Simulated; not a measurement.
# C2H6B2O: single points with varied inputs, part 2 of 2

Gaussian basis; the settings change from run to run.

### Step 6. wB97/6-31++G**

Set apart from the defaults: charge +1, multiplicity 2, atoms shaken by 0.08 Å, density fitting with def2-universal-jkfit, relativity set to none.

File in.yaml:

```yaml
crystal:
  periodic: [false, false, false]
  atoms:
    - {symbol: B, position_ang: [-0.258021, 2.135582, -0.292463]}
    - {symbol: B, position_ang: [0.429721, 0.717371, 0.148424]}
    - {symbol: C, position_ang: [-0.038344, -0.652455, 0.616555]}
    - {symbol: C, position_ang: [-0.058530, -1.703150, -0.280874]}
    - {symbol: O, position_ang: [-0.446784, -0.550521, 1.797755]}
    - {symbol: H, position_ang: [-1.112609, 2.708277, 0.229716]}
    - {symbol: H, position_ang: [-0.366560, 2.525641, -1.460491]}
    - {symbol: H, position_ang: [1.666876, 0.969811, 0.677002]}
    - {symbol: H, position_ang: [-0.581226, -2.458683, 0.173540]}
    - {symbol: H, position_ang: [1.019434, -2.014636, -0.679565]}
    - {symbol: H, position_ang: [-0.684526, -1.583501, -1.304969]}
basis:
  gaussian: {orbitals: "6-31++G**", fitting: {mean_field: def2-universal-jkfit}}
total_charge: 1
magnetization: {spin_polarized: true, initial_magnetization: 1}
hamiltonian: {xc: {name: wB97}, pseudopotentials: {relativity: none}}
output: {forces: true}
```

Started as:

```console
$ dft run in.yaml --threads 2 --pin off --events-out ev --progress --plain --max-ram 4352MiB
```

The log of the run, shortened:

```text
Functional definition: wB97
  name "wB97"
  cite "Chai & Head-Gordon, J. Chem. Phys. 128, 084106 (2008) doi:10.1063/1.2834918"
  cite "Becke, J. Chem. Phys. 107, 8554 (1997) doi:10.1063/1.475007"
[...]
  # The coefficients of nought are those of the uniform gas.
[...]
      + integral(e_c_pw_opposite_spin*poly(b97_u_opposite, 1, cos1, cos2, cos3, cos4))
485 factors; integrals over basis functions are off by at most 3.3e-1 eV
485 factors; integrals over basis functions are off by at most 5.8e-4 eV
[...]
mean field -5557.67164727 eV, -204.2406659119 hartree, gradient 1.5e-5 eV, S^2 0.760841; 2 other end points of the search recorded, 0 dependent functions left out
[...]
reference -5557.67162473 eV, -204.2406650837 hartree; 18, 17 occupied and 113, 114 virtual orbitals, 485 factors
Total energy: -5557.67162473 eV, -204.2406650837 hartree
[...]
Atom 1 at     0.429721     0.717371     0.148424 Å, force     3.824908     3.443168     1.760138 eV/Å
Atom 2 at    -0.038344    -0.652455     0.616555 Å, force    -1.483005     2.806776     4.094217 eV/Å
Atom 3 at    -0.058530    -1.703150    -0.280874 Å, force     1.312810    -2.638331    -6.350476 eV/Å
Atom 4 at    -0.446784    -0.550521     1.797755 Å, force     0.714186    -0.848150    -2.307605 eV/Å
Atom 5 at    -1.112609     2.708277     0.229716 Å, force    -0.281753     0.630631     1.544168 eV/Å
Atom 6 at    -0.366560     2.525641    -1.460491 Å, force     0.921788    -0.385504     0.598877 eV/Å
Atom 7 at     1.666876     0.969811     0.677002 Å, force    -2.125478    -0.842345    -1.287724 eV/Å
Atom 8 at    -0.581226    -2.458683     0.173540 Å, force    -0.881590    -2.805116     1.249196 eV/Å
Atom 9 at     1.019434    -2.014636    -0.679565 Å, force    -2.142877     0.636926     1.164835 eV/Å
Atom 10 at    -0.684526    -1.583501    -1.304969 Å, force     1.458689     0.640530     2.335012 eV/Å
Dipole moment:     0.193990    -0.292000    -0.432320 e Å
```

Run time: 13 s. Hardware: 2 threads of Arm Neoverse V1, shared host; peak memory 0.36 GiB.

Largest force 7.001 eV/Å, ⟨S²⟩ 0.761.

### Step 7. PBE/def2-mTZVP

This run has a grid of angular degree 23.

File in.yaml:

```yaml
crystal:
  periodic: [false, false, false]
  atoms:
    - {symbol: B, position_ang: [-0.321173, 2.084015, -0.273488]}
    - {symbol: B, position_ang: [0.559877, 0.849172, 0.333195]}
    - {symbol: C, position_ang: [-0.015011, -0.587447, 0.591432]}
    - {symbol: C, position_ang: [-0.020975, -1.767368, -0.321049]}
    - {symbol: O, position_ang: [-0.480582, -0.605576, 1.716702]}
    - {symbol: H, position_ang: [-1.110149, 2.705610, 0.377505]}
    - {symbol: H, position_ang: [-0.193005, 2.408882, -1.422359]}
    - {symbol: H, position_ang: [1.689386, 1.006713, 0.708778]}
    - {symbol: H, position_ang: [-0.473240, -2.630612, 0.168652]}
    - {symbol: H, position_ang: [1.003677, -2.000663, -0.626011]}
    - {symbol: H, position_ang: [-0.573306, -1.519826, -1.232857]}
basis:
  gaussian: {orbitals: def2-mTZVP, final_grid: {core_spheres: 8, valence_spheres: 7, degree: 23}}
hamiltonian: {xc: {name: PBE}}
output: {forces: true}
```

The command is unchanged.

The log of the run, shortened:

```text
Functional definition: PBE
  name "PBE"
  cite "Perdew, Burke & Ernzerhof, Phys. Rev. Lett. 77, 3865 (1996) doi:10.1103/PhysRevLett.77.3865"
  parent pbe
[...]
1132 factors; their error is unknown
[...]
mean field -5563.85304215 eV, -204.4678279840 hartree, gradient 8.9e-6 eV, S^2 0.000000; 0 other end points of the search recorded, 0 dependent functions left out
[...]
reference -5563.85308823 eV, -204.4678296775 hartree; 18, 18 occupied and 100, 100 virtual orbitals, 1132 factors
Total energy: -5563.85308823 eV, -204.4678296775 hartree
Atom 0 at    -0.321173     2.084015    -0.273488 Å, force     0.160115    -0.183681     0.114990 eV/Å
Atom 1 at     0.559877     0.849172     0.333195 Å, force    -0.162473     0.208200    -0.111101 eV/Å
Atom 2 at    -0.015011    -0.587447     0.591432 Å, force     0.495058     0.023970    -1.122975 eV/Å
Atom 3 at    -0.020975    -1.767368    -0.321049 Å, force     0.001904     0.032702     0.000487 eV/Å
Atom 4 at    -0.480582    -0.605576     1.716702 Å, force    -0.532033     0.050013     1.377284 eV/Å
Atom 5 at    -1.110149     2.705610     0.377505 Å, force    -0.132667     0.069726     0.048706 eV/Å
Atom 6 at    -0.193005     2.408882    -1.422359 Å, force     0.024546     0.072307    -0.125813 eV/Å
Atom 7 at     1.689386     1.006713     0.708778 Å, force     0.141284    -0.002540     0.039354 eV/Å
Atom 8 at    -0.473240    -2.630612     0.168652 Å, force    -0.102742    -0.218920     0.097215 eV/Å
Atom 9 at     1.003677    -2.000663    -0.626011 Å, force     0.223726    -0.077307    -0.092789 eV/Å
Atom 10 at    -0.573306    -1.519826    -1.232857 Å, force    -0.116719     0.025530    -0.225358 eV/Å
Dipole moment:     0.157848    -0.198750    -0.453024 e Å
```

It took 1.2 s on 2 threads of Arm Neoverse V1, shared host.

Largest force 1.477 eV/Å, dipole 2.49 D.

### Step 8. B3LYP/cc-pVTZ

Edit in.yaml of step 7 so:

```diff
@@ -15,4 +15,3 @@
 basis:
-  gaussian: {orbitals: def2-mTZVP, final_grid: {core_spheres: 8, valence_spheres: 7, degree: 23}}
-hamiltonian: {xc: {name: PBE}}
-output: {forces: true}
+  gaussian: {orbitals: cc-pVTZ}
+hamiltonian: {xc: {name: B3LYP}}
```

Same command.

The log of the run, shortened:

```text
Functional definition: B3LYP
  name "B3LYP"
  cite "Stephens, Devlin, Chabalowski & Frisch, J. Phys. Chem. 98, 11623 (1994) doi:10.1021/j100096a001"
  cite "Becke, Phys. Rev. A 38, 3098 (1988) doi:10.1103/PhysRevA.38.3098"
  cite "Lee, Yang & Parr, Phys. Rev. B 37, 785 (1988) doi:10.1103/PhysRevB.37.785"
  cite "Vosko, Wilk & Nusair, Can. J. Phys. 58, 1200 (1980) doi:10.1139/p80-159"
[...]
1279 factors; their error is unknown
[...]
mean field -5572.08718158 eV, -204.7704270268 hartree, gradient 3.9e-5 eV, S^2 0.000000; 0 other end points of the search recorded, 0 dependent functions left out
reference -5572.08746334 eV, -204.7704373812 hartree; 18, 18 occupied and 216, 216 virtual orbitals, 1279 factors
Total energy: -5572.08746334 eV, -204.7704373812 hartree
```

Run time: 3.3 s. Hardware: 2 threads of Arm Neoverse V1, shared host; peak memory 0.38 GiB.

### Step 9. HF/aug-cc-pVTZ

Set apart from the defaults: relativity set to none.

Edit in.yaml of step 8 so:

```diff
@@ -15,3 +15,4 @@
 basis:
-  gaussian: {orbitals: cc-pVTZ}
-hamiltonian: {xc: {name: B3LYP}}
+  gaussian: {orbitals: aug-cc-pVTZ}
+hamiltonian: {xc: {name: HF}, pseudopotentials: {relativity: none}}
+output: {forces: true}
```

Same command.

The log of the run, shortened:

```text
Functional definition: HF
  name "HF"
  cite "Fock, Z. Phys. 61, 126 (1930) doi:10.1007/BF01340294"
  parent pbe
[...]
1697 factors; their error is unknown
[...]
mean field -5536.88259567 eV, -203.4766823569 hartree, gradient 1.8e-5 eV, S^2 0.000000; 0 other end points of the search recorded, 0 dependent functions left out
[...]
reference -5536.88259567 eV, -203.4766823569 hartree; 18, 18 occupied and 350, 350 virtual orbitals, 1697 factors
Total energy: -5536.88259567 eV, -203.4766823569 hartree
Atom 0 at    -0.321173     2.084015    -0.273488 Å, force    -0.563138     0.816172    -0.424458 eV/Å
Atom 1 at     0.559877     0.849172     0.333195 Å, force     0.843196    -0.303873     0.221898 eV/Å
Atom 2 at    -0.015011    -0.587447     0.591432 Å, force    -0.674313     0.073673     1.691889 eV/Å
Atom 3 at    -0.020975    -1.767368    -0.321049 Å, force    -0.007426    -0.402956    -0.246783 eV/Å
Atom 4 at    -0.480582    -0.605576     1.716702 Å, force     0.463013    -0.300426    -1.424232 eV/Å
Atom 5 at    -1.110149     2.705610     0.377505 Å, force     0.160859    -0.080002    -0.073040 eV/Å
Atom 6 at    -0.193005     2.408882    -1.422359 Å, force    -0.041454    -0.057756     0.142778 eV/Å
Atom 7 at     1.689386     1.006713     0.708778 Å, force    -0.172482     0.019156    -0.083254 eV/Å
Atom 8 at    -0.473240    -2.630612     0.168652 Å, force     0.153155     0.277655    -0.181532 eV/Å
Atom 9 at     1.003677    -2.000663    -0.626011 Å, force    -0.289712     0.044692     0.109220 eV/Å
Atom 10 at    -0.573306    -1.519826    -1.232857 Å, force     0.128301    -0.086335     0.267515 eV/Å
Dipole moment:     0.225122    -0.070672    -0.611465 e Å
```

Run time: 12 s. Hardware: 2 threads of Arm Neoverse V1, shared host; peak memory 1.5 GiB.

Largest force 1.823 eV/Å, dipole 3.15 D.

### Step 10. wPBEh/def2-SVPD

Options: a point charge of 0.50 e beside it, high accuracy.

Edit in.yaml of step 9 so:

```diff
@@ -15,4 +15,4 @@
 basis:
-  gaussian: {orbitals: aug-cc-pVTZ}
-hamiltonian: {xc: {name: HF}, pseudopotentials: {relativity: none}}
-output: {forces: true}
+  gaussian: {orbitals: def2-SVPD, point_charges: [{charge: 0.50, position_ang: [5.360, 0.105, 0.838]}]}
+hamiltonian: {xc: {name: wPBEh}}
+accuracy: high
```

Launched as before.

The log of the run, shortened:

```text
Functional definition: wPBEh
  name "wPBEh"
  cite "Heyd, Scuseria & Ernzerhof, J. Chem. Phys. 118, 8207 (2003) doi:10.1063/1.1564060"
  cite "Krukau, Vydrov, Izmaylov & Scuseria, J. Chem. Phys. 125, 224106 (2006) doi:10.1063/1.2404663"
  cite "Heyd & Scuseria, J. Chem. Phys. 120, 7274 (2004) doi:10.1063/1.1668634"
  cite "Ernzerhof & Perdew, J. Chem. Phys. 109, 3313 (1998) doi:10.1063/1.476928"
  cite "Perdew, Burke & Ernzerhof, Phys. Rev. Lett. 77, 3865 (1996) doi:10.1103/PhysRevLett.77.3865"
  parent pbe
[...]
3091 factors; integrals over basis functions are off by at most 3.1e-9 eV
164 factors; integrals over basis functions are off by at most 7.5e-10 eV
[...]
mean field -5559.41784033 eV, -204.3048373232 hartree, gradient 2.6e-8 eV, S^2 0.000000; 0 other end points of the search recorded, 0 dependent functions left out
reference -5559.41784509 eV, -204.3048374984 hartree; 18, 18 occupied and 133, 133 virtual orbitals, 3091 factors
Total energy: -5559.41784509 eV, -204.3048374984 hartree
```

Run time: 11 s. Hardware: 2 threads of Arm Neoverse V1, shared host; peak memory 0.74 GiB.

### Step 11. All runs side by side

```csv
level,charge,multiplicity,geometry,functions,energy (eV),time
r2SCANh/6-31G*,0,1,scaled,87,-5565.309,2.5 s
revPBE/def2-TZVP,0,1,relaxed,191,-5570.643,2.2 s
r2SCANh/def2-mTZVPP,0,1,scaled,130,-5567.418,5 s
BHLYP/aug-cc-pVDZ,0,1,relaxed,169,-5567.418,28 s
wB97/6-31++G**,1,2,shaken,131,-5557.672,13 s
PBE/def2-mTZVP,0,1,relaxed,118,-5563.853,1.2 s
B3LYP/cc-pVTZ,0,1,relaxed,234,-5572.087,3.3 s
HF/aug-cc-pVTZ,0,1,relaxed,368,-5536.883,12 s
wPBEh/def2-SVPD,0,1,"relaxed, point charge",151,-5559.418,11 s
```

### Step 12. Outcome

The summary covers parts 1 to 2.

| quantity | value |
| --- | --- |
| runs | 9 |
| quickest | PBE/def2-mTZVP, 1.2 s |
| slowest | BHLYP/aug-cc-pVDZ, 28 s |
| spread of total energies, same state and geometry | 35.2 eV |
| dipole, same state and geometry | 2.49 to 3.15 D |

**Reading.** BHLYP/aug-cc-pVDZ took 22 times as long as PBE/def2-mTZVP. The jobs differ in tasks and options as well as level. Total energies at one charge and spin differ by 35 eV between levels, so only differences within one level mean anything. At the PBE0-D4/def2-TZVP geometry and in the same state, runs without warnings or point charges leave forces up to 1.82 eV/Å (HF/aug-cc-pVTZ), against 5.4 eV/Å where the atoms were moved. At that geometry and state the dipole changes by 26 % between the lowest and highest value.
